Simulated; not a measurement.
# ZnF2: short molecular dynamics

The task, for ZnF2: run short molecular dynamics at set temperatures.

Program: an electronic-structure code. Level of theory: DFT PBE, scalar-relativistic, plane waves, PAW. These are calculated values, not measurements.

## (1) The system as given

Symmetry: P4_2/mnm, No. 136, tetragonal system. The conventional cell has a = 4.704 Å, b = 4.704 Å, c = 3.134 Å, α = 90.00°, β = 90.00°, γ = 90.00°. Zn (site symmetry mmm) is surrounded by 6 F at 2.02 to 2.04 Å. F (site symmetry m2m) is surrounded by 3 Zn at 2.02 to 2.04 Å.

Coordinates:

```
CELL_PARAMETERS angstrom
0.00000 -4.70380 3.13360
-4.70380 0.00000 3.13360
-4.70380 -4.70380 -3.13360
ATOMIC_POSITIONS crystal
Zn 0.33333 0.33333 0.66667
Zn 0.66667 0.66667 0.33333
Zn 0.00000 0.00000 0.00000
Zn 0.33333 0.33333 0.16667
Zn 0.66667 0.66667 0.83333
Zn 0.00000 0.00000 0.50000
F 0.23217 0.23217 0.46433
F 0.56550 0.56550 0.13100
F 0.89883 0.89883 0.79767
F 0.02983 0.63683 0.16667
F 0.36317 0.97017 0.83333
F 0.69650 0.30350 0.50000
F 0.10117 0.10117 0.20233
F 0.43450 0.43450 0.86900
F 0.76783 0.76783 0.53567
F 0.63683 0.02983 0.16667
F 0.97017 0.36317 0.83333
F 0.30350 0.69650 0.50000
```

The cell is taken as given, not relaxed at this level.

## (2) The perfect supercell on the trajectory's mesh

input.yaml reads:

```yaml
crystal:
  lattice:
    - [0.0, -4.7038, 3.1336]
    - [-4.7038, 0.0, 3.1336]
    - [-4.7038, -4.7038, -3.1336]
  atoms:
    - { symbol: Zn, position: [0.3333333333, 0.3333333333, 0.6666666667] }
    - { symbol: Zn, position: [0.6666666667, 0.6666666667, 0.3333333333] }
    - { symbol: Zn, position: [0.0, 0.0, 0.0] }
    - { symbol: Zn, position: [0.3333333333, 0.3333333333, 0.1666666667] }
    - { symbol: Zn, position: [0.6666666667, 0.6666666667, 0.8333333333] }
    - { symbol: Zn, position: [1.0, 1.0, 0.5] }
    - { symbol: F, position: [0.2321666667, 0.2321666667, 0.4643333333] }
    - { symbol: F, position: [0.5655, 0.5655, 0.131] }
    - { symbol: F, position: [0.8988333333, 0.8988333333, 0.7976666667] }
    - { symbol: F, position: [0.0298333333, 0.6368333333, 0.1666666667] }
    - { symbol: F, position: [0.3631666667, 0.9701666667, 0.8333333333] }
    - { symbol: F, position: [0.6965, 0.3035, 0.5] }
    - { symbol: F, position: [0.1011666667, 0.1011666667, 0.2023333333] }
    - { symbol: F, position: [0.4345, 0.4345, 0.869] }
    - { symbol: F, position: [0.7678333333, 0.7678333333, 0.5356666667] }
    - { symbol: F, position: [0.6368333333, 0.0298333333, 0.1666666667] }
    - { symbol: F, position: [0.9701666667, 0.3631666667, 0.8333333333] }
    - { symbol: F, position: [0.3035, 0.6965, 0.5] }
  symmetry: { detect: false }
basis:
  ecutwfc: 420
kpoints:
  mp_grid: { grid: [2, 2, 2], shift: [0.5, 0.5, 0.5] }
hamiltonian:
  xc: pbe
scf:
  occupations: { method: gaussian, width: 0.1 }
output:
  forces: true
  stress: true
  eigenvalues: true
```

The run is started by

```
> dft run input.yaml --threads 4 --pin off --max-ram 5120MiB --backend cpu --events-out ev --progress --plain --runs-dir out
```

What it wrote, cut to the lines that bear on the results:

```text
Warning: RAYON_NUM_THREADS=4 ignored (pool sized by the plan → 4); use --threads N
[...]
Pseudopotentials: kind: paw
Pseudopotential: Zn, paw, valence charge 12, recommended cutoff 420 eV (normal), Zn.paw
Pseudopotential: F, paw, valence charge 7, recommended cutoff 420 eV (normal), F.paw
Functional definition: PBE
[...]
Crystal: 18 atoms, lattice volume = 208.000 Å³
Basis set: ecut = 420 eV, 4087 PW (Γ), exchange–correlation on 80×80×100 points (8 copies of the dense FFT grid, shifted against one another)
Bands: 96, of which v1, the nominal top of the filled ones, is band 78 counted from 1 (77 counted from 0)
Symmetry: 1 space group operations
k-points: 4 of 8 (time reversal used)
[...]
SCF iter   1: F=—  HF=-29622.391860 eV  |F-HF|=—  |Δ(HF+E_count)|=         —  Δρ=8.92e-4  dr2=4.42e-4  ethr=1.77e-3  ⟨swp⟩=5.2  Hψ=1501  notcnv=0  defer=15
[...]
SCF iter   7: F=-29622.395104 eV  HF=-29622.395104 eV  |F-HF|=3.22e-9  |Δ(HF+E_count)|=   2.64e-7  Δρ=2.35e-6  dr2=7.27e-9  ethr=6.41e-11  ⟨swp⟩=8.0  Hψ=1427  notcnv=0
[...]
SCF converged after 7 iterations
Free energy (F): -29622.395104 eV
[...]
E sigma→0 (E₀):  -29622.395104 eV
Fermi energy:    5.980556 eV
[...]
--- Forces (eV/Å), atoms counted from 1 ---
  atom   1  Zn    -0.00000037    -0.00000094    -0.00000181
  atom   2  Zn     0.00000061     0.00000021     0.00000159
  atom   3  Zn    -0.00000008    -0.00000018    -0.00000040
  atom   4  Zn    -0.00000096    -0.00000042     0.00000096
  atom   5  Zn     0.00000087     0.00000092    -0.00000060
  atom   6  Zn     0.00000026     0.00000039     0.00000034
  atom   7  F     -0.03357445    -0.03357452    -0.00233967
  atom   8  F     -0.03357740    -0.03357750    -0.00233694
[...]
--- Stress (GPa, compression-positive) ---
        5.813852       0.007855       0.026828
        0.007855       5.813852       0.026829
        0.026828       0.026829       6.523470
  P = ⅓ Tr σ = 6.0504 GPa (60.504 kbar)
--- Band table (eV) ---
[...]
```

Wall time 1.1 s (4 threads of AMD EPYC 9R45 (Zen 5), shared host); peak memory 0.68 GiB.

## (3) A trajectory at 2600 K

100 steps of 4 fs with a Langevin thermostat and barostat, velocities drawn for 2600 K, at 1.10 times the reference volume, target pressure 0 GPa.

input.yaml: that of step 2 with these lines changed.

```diff
@@ -2,5 +2,5 @@
   lattice:
-    - [0.0, -4.7038, 3.1336]
-    - [-4.7038, 0.0, 3.1336]
-    - [-4.7038, -4.7038, -3.1336]
+    - [0.0, -4.8556392071, 3.2347529698]
+    - [-4.8556392071, 0.0, 3.2347529698]
+    - [-4.8556392071, -4.8556392071, -3.2347529698]
   atoms:
@@ -24,3 +24,2 @@
     - { symbol: F, position: [0.3035, 0.6965, 0.5] }
-  symmetry: { detect: false }
 basis:
@@ -32,3 +31,5 @@
 scf:
-  occupations: { method: gaussian, width: 0.1 }
+  occupations: { method: fermi_dirac, width: 0.2241 }
+  lower_state_search: "off"
+  convergence: { dr2_threshold: 1.0e-07 }
 output:
@@ -36,2 +37,10 @@
   stress: true
-  eigenvalues: true
+md:
+  timestep: 4.0
+  n_steps: 100
+  ensemble: npt_langevin
+  temperature: 2600.0
+  initial_velocities: maxwell_boltzmann
+  seed: 46238
+  friction: 0.05
+  pressure: 0.0
```

The run is started by

```
> dft run input.yaml --threads 4 --pin off --max-ram 5120MiB --backend cpu --events-out ev --progress --plain --runs-dir out
```

What it wrote, cut to the lines that bear on the results:

```text
Warning: md: disabling space-group detection — thermal motion breaks the input geometry's symmetry, so no spatial operation reduces the k-mesh or symmetrises the density; time reversal is kept, so that k and −k are solved as one point where they differ and the mesh holds both, and exact [...]
Warning: md.ensemble: scf.convergence.dr2_threshold = 1e-7 eV (the SCF's general default) is looser than the 9e-8 eV advised for a trajectory that moves its cell on the stress, at its friction, temperature and timestep (5e-9 eV for each atom of the cell: 18). What an SCF threshold leaves [...]
Warning: RAYON_NUM_THREADS=4 ignored (pool sized by the plan → 4); use --threads N
band count auto-derived: 100 (N_el = 156.0; filled up to band 78; 96 by the electrons, moments and atoms)
[...]
[... 4 set-up lines as earlier in the session ...]
[...]
Crystal: 18 atoms, lattice volume = 228.800 Å³
[...]
SCF iter   1: F=—  HF=-29622.465798 eV  |F-HF|=—  |Δ(HF+E_count)|=         —  Δρ=8.99e-4  dr2=6.20e-4  ethr=1.77e-3  ⟨swp⟩=6.5  Hψ=1692  notcnv=0  defer=7
[...]
md step     0: t =     0.00 fs  T =  2455.6 K  F+E_penalty+E_count = -29622.46868450 eV  E_kin = 5.713292 eV  conserved = -29617.97262538 eV  P_inst = -1.3624 GPa  V = 228.7996 Å³  selection 1  (7 SCF iters)
[...]
md step     9: t =    36.00 fs  T =  2713.3 K  F+E_penalty+E_count = -29618.33406034 eV  E_kin = 6.313066 eV  conserved = -29617.98087931 eV  P_inst = 7.3316 GPa  V = 229.6251 Å³  selection 1  (9 SCF iters)
[...]
md step    18: t =    72.00 fs  T =  2284.3 K  F+E_penalty+E_count = -29617.84098897 eV  E_kin = 5.314901 eV  conserved = -29617.96382901 eV  P_inst = 5.6494 GPa  V = 228.8030 Å³  selection 1  (9 SCF iters)
[...]
md step    27: t =   108.00 fs  T =  2176.6 K  F+E_penalty+E_count = -29615.00429698 eV  E_kin = 5.064141 eV  conserved = -29617.98203141 eV  P_inst = 10.4802 GPa  V = 231.4628 Å³  selection 1  (9 SCF iters)
[...]
md step    34: t =   136.00 fs  T =  1854.7 K  F+E_penalty+E_count = -29617.54310416 eV  E_kin = 4.315308 eV  conserved = -29617.97525549 eV  P_inst = 3.4244 GPa  V = 235.5071 Å³  selection 2  (9 SCF iters)
md step    35: t =   140.00 fs  T =  1954.3 K  F+E_penalty+E_count = -29617.93125601 eV  E_kin = 4.546977 eV  conserved = -29617.97989044 eV  P_inst = 2.8097 GPa  V = 235.4754 Å³  selection 2  (9 SCF iters)
```

## (4) The output, continued: dynamics (npt_langevin) at 2600 K, volume x 1.1

Output, continued, cut to the lines that bear on the results:

```text
md step    36: t =   144.00 fs  T =  2109.9 K  F+E_penalty+E_count = -29618.10973046 eV  E_kin = 4.908946 eV  conserved = -29617.98185188 eV  P_inst = 3.0524 GPa  V = 235.3363 Å³  selection 2  (9 SCF iters)
[...]
md step    52: t =   208.00 fs  T =  2071.4 K  F+E_penalty+E_count = -29615.83825649 eV  E_kin = 4.819494 eV  conserved = -29617.99992584 eV  P_inst = 1.6159 GPa  V = 237.3673 Å³  selection 2  (9 SCF iters)
[...]
md step    68: t =   272.00 fs  T =  2975.5 K  F+E_penalty+E_count = -29615.84573686 eV  E_kin = 6.923020 eV  conserved = -29617.97713107 eV  P_inst = 6.9307 GPa  V = 232.4993 Å³  selection 2  (9 SCF iters)
[...]
md step    84: t =   336.00 fs  T =  2817.9 K  F+E_penalty+E_count = -29617.82614086 eV  E_kin = 6.556332 eV  conserved = -29618.00804321 eV  P_inst = 2.6240 GPa  V = 231.5603 Å³  selection 2  (9 SCF iters)
[...]
  atom   5  Zn     0.24935785    -0.11143871    -0.70881935
  atom   6  Zn     0.44331101    -0.35312811    -0.56924334
  atom   7  F     -0.71338889    -0.25367085    -0.72014161
  atom   8  F     -0.66902023    -0.02055011    -0.27739305
[...]
--- Stress (GPa, compression-positive) ---
        2.645717      -0.334603       2.717871
       -0.334603       1.190818      -0.069192
        2.717871      -0.069192       2.814997
  P = ⅓ Tr σ = 2.2172 GPa (22.172 kbar)
--- MD trajectory: 100 steps, t = 0.0 → 400.0 fs ---
  final state: T = 2208.5 K   F+E_penalty+E_count = -29616.60952848 eV   E_kin = 5.138540 eV
  conserved energy: peak-to-peak 9.306e-2 eV (5.170e-3 eV/atom) at the most on one of 2 selections of grids, which stood over 276.0 fs
  cell: V = 226.5171 Å³ at the end; means of 101 rows, the approach among them: V = 232.0759 Å³, P_inst = 5.1087 GPa
  mean static stress (GPa): xx 2.6046  yy 1.6128  zz 3.1046  yz 1.2063  xz 1.4349  xy -0.3435
  the result is of one more SCF, on plane waves selected at the last cell: its energy does not rank with the rows'
```

It took 2.4 min on 4 threads of AMD EPYC 9R45 (Zen 5), shared host; peak memory 0.87 GiB.

## (5) The trajectory in numbers

Every 5 steps (energy changes from step 0; pressure with its kinetic part):

| time (fs) | T (K) | potential (meV/atom) | pressure (GPa) |
| --- | --- | --- | --- |
| 0.0 | 2456 | 0.0 | -1.4 |
| 20.0 | 1924 | 177.6 | 5.7 |
| 40.0 | 3074 | 235.1 | 7.9 |
| 60.0 | 2694 | 236.8 | 5.3 |
| 80.0 | 2680 | 297.2 | 7.6 |
| 100.0 | 2308 | 426.2 | 11.3 |
| 120.0 | 2001 | 326.0 | 7.1 |
| 140.0 | 1954 | 252.1 | 2.8 |
| 160.0 | 2670 | 248.7 | 4.1 |
| 180.0 | 2349 | 232.4 | 2.4 |
| 200.0 | 2328 | 334.6 | 2.7 |
| 220.0 | 2503 | 346.2 | 2.5 |
| 240.0 | 2010 | 353.8 | 7.0 |
| 260.0 | 2638 | 274.2 | 3.9 |
| 280.0 | 3330 | 327.4 | 6.4 |
| 300.0 | 1938 | 269.2 | 3.5 |
| 320.0 | 2437 | 304.8 | 2.5 |
| 340.0 | 2679 | 250.9 | 3.2 |
| 360.0 | 2870 | 307.3 | 6.1 |
| 380.0 | 2304 | 351.4 | 5.0 |
| 400.0 | 2208 | 325.5 | 4.6 |

Positions and forces at chosen times:

```xyz
18
Lattice="0.000 -4.884 3.254 -4.884 0.000 3.254 -4.884 -4.884 -3.254" Properties=species:S:1:pos:R:3:forces:R:3 pbc="T T T" time_fs=268.0 T_K=2971
Zn   -5.084   -5.084    0.040   -0.808   -1.145   -2.503
Zn   -5.239   -4.641    3.122    0.882   -1.302    3.691
Zn   -0.243   -0.161   -0.032   -1.449   -0.580   -0.325
Zn   -3.555   -2.541    1.345    2.019    0.892   -0.412
Zn   -7.249   -7.466    1.658   -1.422    0.593   -0.974
Zn   -7.273   -7.029    5.025    0.350    1.655    0.032
F    -3.522   -3.379   -0.517   -0.313   -0.280    1.078
F    -4.372   -2.798    3.004    0.378   -1.861    0.181
F    -8.714   -8.945    2.395    2.329    2.993   -0.758
F    -4.736   -0.991    1.416    1.134   -1.154   -2.165
F    -9.099   -5.939    1.298    1.160   -0.090    3.158
F    -4.278   -6.013    1.474    0.785   -0.304    0.592
F    -1.661   -1.567    0.725   -1.980   -1.343   -1.209
F    -6.868   -6.076   -0.056    0.797   -0.559    0.831
F    -6.597   -6.442    3.197   -0.658   -1.147   -0.412
F    -1.806   -4.920    1.774   -1.173    1.063    0.249
F    -5.861   -8.663    1.184   -0.396    0.639    1.221
F    -5.984   -4.216    1.590   -1.634    1.930   -2.276
18
Lattice="0.000 -4.839 3.224 -4.839 0.000 3.224 -4.839 -4.839 -3.224" Properties=species:S:1:pos:R:3:forces:R:3 pbc="T T T" time_fs=400.0 T_K=2208
Zn   -5.068   -5.330    0.270   -1.683    0.093   -1.858
Zn   -5.653   -4.269    3.610    1.156    1.325   -2.619
Zn   -0.245   -0.232   -0.172    0.148    0.850    1.726
Zn   -3.699   -2.545    1.105    1.511   -1.976    1.488
Zn   -7.327   -7.308    1.623    0.249   -0.111   -0.709
Zn   -7.269   -6.838    5.018    0.443   -0.353   -0.569
F    -3.037   -3.660   -0.269   -0.713   -0.254   -0.720
F    -4.116   -3.132    2.991   -0.669   -0.021   -0.277
F    -8.414   -8.557    2.535   -1.360   -0.115    0.769
F    -4.632   -1.071    0.974    0.981    1.768    2.641
F    -9.069   -5.803    1.414    0.598   -0.299    1.030
F    -3.850   -5.351    1.701    0.283   -1.491   -0.507
F    -1.808   -1.730    0.453    0.143    0.061   -1.046
F    -6.611   -6.580   -0.061    0.804    0.744    0.610
F    -6.195   -6.005    2.911   -3.158   -0.939   -1.837
F    -1.705   -4.290    1.939   -0.179   -0.123    1.372
F    -6.239   -8.994    1.368    0.884    0.426   -0.017
F    -6.153   -3.629    0.939    0.559    0.414    0.525
```

Pair distribution functions g(r) over the second half, up to half the cell's height:

| r (Å) | F-Zn | F-F | Zn-Zn |
| --- | --- | --- | --- |
| 1.55 | 0.0 | 0.0 | 0.0 |
| 1.65 | 0.1 | 0.0 | 0.0 |
| 1.75 | 0.9 | 0.0 | 0.0 |
| 1.85 | 2.5 | 0.0 | 0.0 |
| 1.95 | 4.1 | 0.0 | 0.0 |
| 2.05 | 3.2 | 0.0 | 0.0 |
| 2.15 | 3.1 | 0.1 | 0.0 |
| 2.25 | 2.1 | 0.3 | 0.0 |
| 2.35 | 1.5 | 0.7 | 0.0 |
| 2.45 | 0.8 | 1.3 | 0.0 |
| 2.55 | 0.8 | 1.3 | 0.0 |
| 2.65 | 0.6 | 1.5 | 0.3 |

## (6) A check of the last frame with more k-points

input.yaml reads:

```yaml
crystal:
  lattice:
    - [0.0, -4.839438949, 3.2239606043]
    - [-4.839438949, 0.0, 3.2239606043]
    - [-4.839438949, -4.839438949, -3.2239606043]
  atoms:
    - { symbol: Zn, position: [0.4130768132, 0.3590109031, 0.6882580413] }
    - { symbol: Zn, position: [0.5718674982, 0.8579572698, 0.3101811754] }
    - { symbol: Zn, position: [0.9972570268, 0.999998034, 0.0507227414] }
    - { symbol: Zn, position: [0.2101436875, 0.4484835607, 0.3157690057] }
    - { symbol: Zn, position: [0.6699437751, 0.6738439334, 0.8402455118] }
    - { symbol: Zn, position: [0.9601122173, 0.0492556811, 0.4528725447] }
    - { symbol: F, position: [0.2671905809, 0.1384338597, 0.4890869077] }
    - { symbol: F, position: [0.4572088, 0.6605606694, 0.1900390321] }
    - { symbol: F, position: [0.8613372237, 0.8318227662, 0.9069009586] }
    - { symbol: F, position: [0.929205322, 0.6650832596, 0.2920376561] }
    - { symbol: F, position: [0.320932535, 0.9957978937, 0.8782372668] }
    - { symbol: F, position: [0.6477729458, 0.3376259917, 0.4579307625] }
    - { symbol: F, position: [0.1605687294, 0.1768241886, 0.1968295016] }
    - { symbol: F, position: [0.4447956981, 0.4511341197, 0.9149580538] }
    - { symbol: F, position: [0.70151116, 0.7406471825, 0.5393594139] }
    - { symbol: F, position: [0.6739200568, 0.1398147241, 0.2124453024] }
    - { symbol: F, position: [0.9506873188, 0.3813382311, 0.9078076628] }
    - { symbol: F, position: [0.1731427042, 0.6948237093, 0.5767033205] }
basis:
  ecutwfc: 420
kpoints:
  mp_grid: { grid: [4, 4, 4] }
hamiltonian:
  xc: pbe
scf:
  occupations: { method: fermi_dirac, width: 0.2241 }
output:
  forces: true
  stress: true
  eigenvalues: true
  populations: true
```

The run is started by

```
> dft run input.yaml --threads 4 --pin off --max-ram 5120MiB --backend cpu --events-out ev --progress --plain --runs-dir out
```

What it wrote, cut to the lines that bear on the results:

```text
Warning: RAYON_NUM_THREADS=4 ignored (pool sized by the plan → 4); use --threads N
band count auto-derived: 100 (N_el = 156.0; filled up to band 78; 96 by the electrons, moments and atoms)
[...]
[... 4 set-up lines as earlier in the session ...]
[...]
Crystal: 18 atoms, lattice volume = 226.517 Å³
Basis set: ecut = 420 eV, 4443 PW (Γ), exchange–correlation on 80×80×108 points (8 copies of the dense FFT grid, shifted against one another)
Bands: 100, of which v1, the nominal top of the filled ones, is band 78 counted from 1 (77 counted from 0)
[... 1 set-up line as earlier in the session ...]
Space group: P1 (ITA 1), of the structure as read, at distance tolerance 6.1e-5 Å
k-points: 36 of 64 (time reversal used)
[...]
  atom   5  Zn     0.25149602    -0.11032965    -0.70649057
  atom   6  Zn     0.44308876    -0.35359613    -0.56759853
  atom   7  F     -0.71324037    -0.25417749    -0.71767880
  atom   8  F     -0.66683781    -0.02045592    -0.27451283
[...]
--- Stress (GPa, compression-positive) ---
        2.651998      -0.336210       2.702791
       -0.336210       1.205993      -0.084029
        2.702791      -0.084029       2.817109
  P = ⅓ Tr σ = 2.2250 GPa (22.250 kbar)
--- Band table (eV; the first three rows and the last of 36) ---
[...]
--- Löwdin populations: 18 sites ---
  site symbol       q [e]
     0     Zn     10.4806
     1     Zn     10.4539
     2     Zn     10.4739
     3     Zn     10.4575
     4     Zn     10.4658
     5     Zn     10.5107
     6      F      7.6813
     7      F      7.6888
     8      F      7.7149
     9      F      7.6973
    10      F      7.6958
    11      F      7.6652
    12      F      7.6806
    13      F      7.6837
    14      F      7.7012
    15      F      7.6759
    16      F      7.7211
    17      F      7.7003
  spilling = 0.005458 (of n_electrons = 156.000000)
```

Wall time 12 s (4 threads of AMD EPYC 9R45 (Zen 5), shared host); peak memory 1.2 GiB.

Site by site:

| atom | Löwdin electrons |
| --- | --- |
| Zn1 | 10.48 |
| Zn2 | 10.45 |
| Zn3 | 10.47 |
| Zn4 | 10.46 |
| Zn5 | 10.47 |
| Zn6 | 10.51 |
| F7 | 7.68 |
| F8 | 7.69 |
| F9 | 7.71 |
| F10 | 7.70 |
| F11 | 7.70 |
| F12 | 7.67 |
| F13 | 7.68 |
| F14 | 7.68 |
| F15 | 7.70 |
| F16 | 7.68 |
| F17 | 7.72 |
| F18 | 7.70 |

The Löwdin counts miss 0.85 of the 156 electrons, which the atomic orbitals do not span, so they are no charges.

Against the trajectory's mesh the free energy moves by +0.5 meV/atom and the forces by up to 0.005 eV/Å.

## (7) Summary of results

| quantity | value |
| --- | --- |
| mean temperature, second half (2600 K run) | 2500 K, spread 484 K |
| mean pressure, second half (2600 K run) | 4.5 GPa |
| mean potential energy above the perfect cell (2600 K run) | 314 meV/atom |
| mean volume, second half (2600 K run) | 12.91 Å³/atom |
| mean square move, first to last frame (2600 K run) | F 0.32, Zn 0.47 Å² |

What this shows: Over the second half of the 2600 K run the temperature averages 2500 K, with a standard deviation of 484 K. The time step is on the long side for these atoms. Runs this short are not equilibrated, so the means are rough.
